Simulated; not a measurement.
**Ti: response to strain**

Aim: deform Ti (equal xy, yz and zx engineering shear strains of -3 %) and compute stress, forces and field gradients with LAPW, PAW and all-electron datasets made for the crystal.

Program: an electronic-structure code. Level of theory: DFT PBE, scalar-relativistic. These are calculated values, not measurements.

## (1) The system as given

The structure is cubic, space group Fm-3m (No. 225). Conventional cell: a = 4.060 Å, b = 4.060 Å, c = 4.060 Å, α = 90.00°, β = 90.00°, γ = 90.00°. Ti (site symmetry m-3m) is surrounded by 12 Ti at 2.87 Å.

Coordinates:

```xyz
1
Lattice="0.0000 2.0300 2.0300 2.0300 0.0000 2.0300 2.0300 2.0300 0.0000" Properties=species:S:1:pos:R:3 pbc="T T T"
Ti    0.0000    0.0000    0.0000
```

## (2) The deformed structure

Space group Fm-3m before, R-3m after.

## (3) All-electron LAPW

input.yaml

```yaml
crystal:
  lattice:
    - [-0.0609, 1.99955, 1.99955]
    - [1.99955, -0.0609, 1.99955]
    - [1.99955, 1.99955, -0.0609]
  atoms:
    - { symbol: Ti, position: [0.0, 0.0, 0.0] }
kpoints:
  mp_grid: { grid: [15, 15, 15] }
  band_path:
    path:
      - [0.0, 0.0, 0.0]
      - [0.5, 0.5, 0.5]
      - [0.2579113083, 0.5, 0.7420886917]
      - [-0.2579113083, 0.2579113083, 0.5]
      - [0.0, 0.0, 0.5]
      - [0.0, 0.0, 0.0]
      - [-0.3789556542, 0.0, 0.3789556542]
      - [0.0, 0.3789556542, 0.6210443458]
      - [0.0, 0.5, 0.5]
    npoints: 5
scf:
  occupations: { method: fermi_dirac, width: 0.05 }
hamiltonian:
  xc: pbe
  pseudopotentials: { kind: all_electron, lapw: { basis_error: 0.00025 } }
output:
  forces: true
  stress: true
  eigenvalues: true
```

Command:

```console
$ dft run input.yaml --threads 1 --pin off --max-ram 3072MiB --backend cpu --events-out ev --progress --plain --runs-dir out
```

Log, cut to the lines that bear on the results:

```text
LAPW: plane waves up to 8.371 Å⁻¹, error target 2.5e-4 eV per atom; small_component_spin mean_spin; Ti in spheres of 1.414 Å, 12 of its electrons in bands, Dirac shells []
[...]
Pseudopotentials: kind: all_electron
Pseudopotential: Ti, LAPW, valence charge 12, Koelling and Harmon's equation, gaussian nucleus
Functional definition: PBE
[...]
Crystal: 1 atoms, lattice volume = 16.719 Å³
Basis set: ecut = 266.9689441840725 eV, 169 PW (Γ), exchange–correlation at level 2
Bands: 10, of which v1, the nominal top of the filled ones, is band 6 counted from 1 (5 counted from 0)
Symmetry: 12 space group operations
Space group: R-3m (ITA 166), of the structure as read, at distance tolerance 2.6e-5 Å
k-points: 344 of 3375
[...]
SCF iter   1: F=—  HF=-23233.419875 eV  |F-HF|=—  |Δ(HF+E_count)|=         —  Δρ=2.26e-2  dr2=5.45e-2  ethr=4.49e-4  ⟨swp⟩=2.9  Hψ=25508  notcnv=0
[...]
the basis was enlarged: its passes take 420.2 KiB over the memory plan, 1 of 1 planned eigensolver slots
[...]
SCF iter   6: F=-23233.262266 eV  HF=-23233.262266 eV  |F-HF|=8.12e-9  |Δ(HF+E_count)|=   1.70e-7  Δρ=5.16e-6  dr2=3.44e-9  ethr=7.09e-10  ⟨swp⟩=2.5  Hψ=10393  notcnv=0
[...]
NSCF: frozen V_eff on 41 k-points
SCF converged after 6 iterations
Free energy (F): -23233.262266 eV
[...]
E sigma→0 (E₀):  -23233.255901 eV
Entropy (-TS):   -0.012730 eV (-12.730 meV/atom)
Fermi energy:    14.311313 eV
[...]
--- Forces (eV/Å), atoms counted from 1 ---
  atom   1  Ti    -0.00000000    -0.00000000    -0.00000000
[...]
--- Stress (GPa, compression-positive) ---
        4.545694       1.899931       1.899931
        1.899931       4.545694       1.899931
        1.899931       1.899931       4.545694
  P = ⅓ Tr σ = 4.5457 GPa (45.457 kbar)
--- Band table (eV; the first three rows and the last of 344) ---
  k-point 0: bands = ["-42.2954", "-18.1408", "-18.1408", "-18.0870", "8.1559", "15.0270", "15.0270", "15.5329", "16.9527", "16.9527"]
[...]
```

It took 18 s on 1 thread of Arm Neoverse V2, shared host; peak memory 0.43 GiB.

Result: pressure 4.55 GPa; no gap.

## (4) PAW with frozen cores

input.yaml

```yaml
crystal:
  lattice:
    - [-0.0609, 1.99955, 1.99955]
    - [1.99955, -0.0609, 1.99955]
    - [1.99955, 1.99955, -0.0609]
  atoms:
    - { symbol: Ti, position: [0.0, 0.0, 0.0] }
kpoints:
  mp_grid: { grid: [15, 15, 15] }
scf:
  occupations: { method: fermi_dirac, width: 0.05 }
hamiltonian:
  xc: pbe
  pseudopotentials: { kind: paw }
output:
  forces: true
  stress: true
  eigenvalues: true
  efg: { contact_densities: true }
```

Command:

```console
$ dft run input.yaml --threads 1 --pin off --max-ram 3072MiB --backend cpu --events-out ev --progress --plain --runs-dir out
```

Log, cut to the lines that bear on the results:

```text
[...]
Pseudopotentials: kind: paw
Pseudopotential: Ti, paw, valence charge 12, recommended cutoff 420 eV (normal)
[... 1 set-up line as earlier in the session ...]
[...]
Crystal: 1 atoms, lattice volume = 16.719 Å³
Basis set: ecut = 420 eV, 331 PW (Γ), exchange–correlation on 40×40×40 points (8 copies of the dense FFT grid, shifted against one another)
Bands: 10, of which v1, the nominal top of the filled ones, is band 6 counted from 1 (5 counted from 0)
[... 2 set-up lines as earlier in the session ...]
k-points: 344 of 3375
[...]
SCF iter   1: F=—  HF=-2499.597981 eV  |F-HF|=—  |Δ(HF+E_count)|=         —  Δρ=2.69e-3  dr2=3.73e-4  ethr=1.77e-3  ⟨swp⟩=4.3  Hψ=18042  notcnv=0
[...]
SCF iter   6: F=-2499.598121 eV  HF=-2499.598121 eV  |F-HF|=1.25e-10  |Δ(HF+E_count)|=   1.95e-9  Δρ=1.16e-6  dr2=1.86e-10  ethr=1.26e-10  ⟨swp⟩=2.0  Hψ=10646  notcnv=0
[...]
SCF converged after 6 iterations
Free energy (F): -2499.598121 eV
[...]
E sigma→0 (E₀):  -2499.591753 eV
Entropy (-TS):   -0.012736 eV (-12.736 meV/atom)
Fermi energy:    13.881079 eV
[...]
--- Forces (eV/Å), atoms counted from 1 ---
  atom   1  Ti    -0.00000000     0.00000000     0.00000000
[...]
--- Stress (GPa, compression-positive) ---
        4.551359       1.897605       1.897605
        1.897605       4.551359       1.897605
        1.897605       1.897605       4.551359
  P = ⅓ Tr σ = 4.5514 GPa (45.514 kbar)
--- PAW observables at the nuclei: V_zz in 10²¹ V/m², potentials from the cell's mean, atoms counted from 1 ---
  atom   1  Ti V_zz =    +1.379037   η = 0.0000   by run symmetry: allowed
            electrostatic potential = -2532.001673 V   contact ρ = 56791.870360 e/Å³
--- Band table (eV; the first three rows and the last of 344) ---
  k-point 0: bands = ["-42.7239", "-18.5688", "-18.5688", "-18.5149", "7.7250", "14.5962", "14.5962", "15.1020", "16.5225", "16.5225"]
[...]
```

It took 3.4 s on 1 thread of Arm Neoverse V2, shared host; peak memory 0.36 GiB.

In short: pressure 4.55 GPa; no gap; Vzz Ti 1.38 (η = 0.00) (10²¹ V/m²).

## (5) Datasets made for this crystal

input.yaml: that of step 4 with these lines changed.

```diff
@@ -13,3 +13,3 @@
   xc: pbe
-  pseudopotentials: { kind: paw }
+  pseudopotentials: { kind: all_electron, datasets: crystal }
 output:
```

Command:

```console
$ dft run input.yaml --threads 1 --pin off --max-ram 3072MiB --backend cpu --events-out ev --progress --plain --runs-dir out
```

Log, cut to the lines that bear on the results:

```text
[...]
band count auto-derived: 7 (N_el = 4.0; filled up to band 2; 6 by the electrons, moments and atoms)
[...]
[... 1 set-up line as earlier in the session ...]
Pseudopotential: Ti, paw, valence charge 12, recommended cutoff 260 eV (normal), Koelling and Harmon's equation, gaussian nucleus
[... 1 set-up line as earlier in the session ...]
[...]
Crystal: 1 atoms, lattice volume = 16.719 Å³
Basis set: ecut = 260 eV, 167 PW (Γ), exchange–correlation on 30×30×30 points (8 copies of the dense FFT grid, shifted against one another)
Bands: 7, of which v1, the nominal top of the filled ones, is band 2 counted from 1 (1 counted from 0)
[... 2 set-up lines as earlier in the session ...]
k-points: 344 of 3375
[...]
SCF iter   1: F=—  HF=-23233.490197 eV  |F-HF|=—  |Δ(HF+E_count)|=         —  Δρ=6.08e-2  dr2=6.11e-1  ethr=1.53e-2  ⟨swp⟩=2.1  Hψ=14975  notcnv=0
[...]
Fermi energy:    14.311225 eV
[...]
  The terms above E_closure are by the made datasets' own strengths, without shells solved beside the bands.
--- Forces (eV/Å), atoms counted from 1 ---
  atom   1  Ti     0.00000000    -0.00000000    -0.00000000
[...]
--- Stress (GPa, compression-positive) ---
        4.546732       1.900222       1.900222
        1.900222       4.546732       1.900222
        1.900222       1.900222       4.546732
  P = ⅓ Tr σ = 4.5467 GPa (45.467 kbar)
  It holds what live shells' own plane waves past their cutoff add
--- PAW observables at the nuclei: V_zz in 10²¹ V/m², potentials from the cell's mean, atoms counted from 1 ---
  atom   1  Ti V_zz =    +1.329735   η = 0.0000   by run symmetry: allowed
            electrostatic potential = -2531.920722 V   contact ρ = 56839.262296 e/Å³
--- Band table (eV; the first three rows and the last of 344) ---
  k-point 0: bands = ["8.1559", "15.0269", "15.0269", "15.5327", "16.9525"]
[...]
```

Wall time 8.1 s (1 thread of Arm Neoverse V2, shared host); peak memory 0.38 GiB.

Read from it: pressure 4.55 GPa; no gap; Vzz Ti 1.33 (η = 0.00) (10²¹ V/m²).

## (6) Stress and forces compared

Stress (GPa, compression positive):

| method | xx | yy | zz | yz | xz | xy |
| --- | --- | --- | --- | --- | --- | --- |
| LAPW | 4.55 | 4.55 | 4.55 | 1.90 | 1.90 | 1.90 |
| PAW | 4.55 | 4.55 | 4.55 | 1.90 | 1.90 | 1.90 |
| crystal datasets | 4.55 | 4.55 | 4.55 | 1.90 | 1.90 | 1.90 |

| method | pressure (GPa) | Vzz Ti (10²¹ V/m²) | SCF cycles, all passes |
| --- | --- | --- | --- |
| LAPW | 4.55 | – | 6 |
| PAW | 4.55 | 1.38 | 6 |
| crystal datasets | 4.55 | 1.33 | 7 |

## (7) Outcome

| quantity | value |
| --- | --- |
| pressure | LAPW 4.55, PAW 4.55, crystal datasets 4.55 GPa |
| largest shear or deviatoric stress (LAPW) | 1.90 GPa |

**Reading.** The largest part of the stress beyond the pressure is 1.90 GPa in size. No run of the undeformed cell stands beside it, so the pressure holds what the given cell had before the change. PAW: stress within 0.01 GPa of LAPW. Crystal datasets: stress within 0.01 GPa of LAPW.
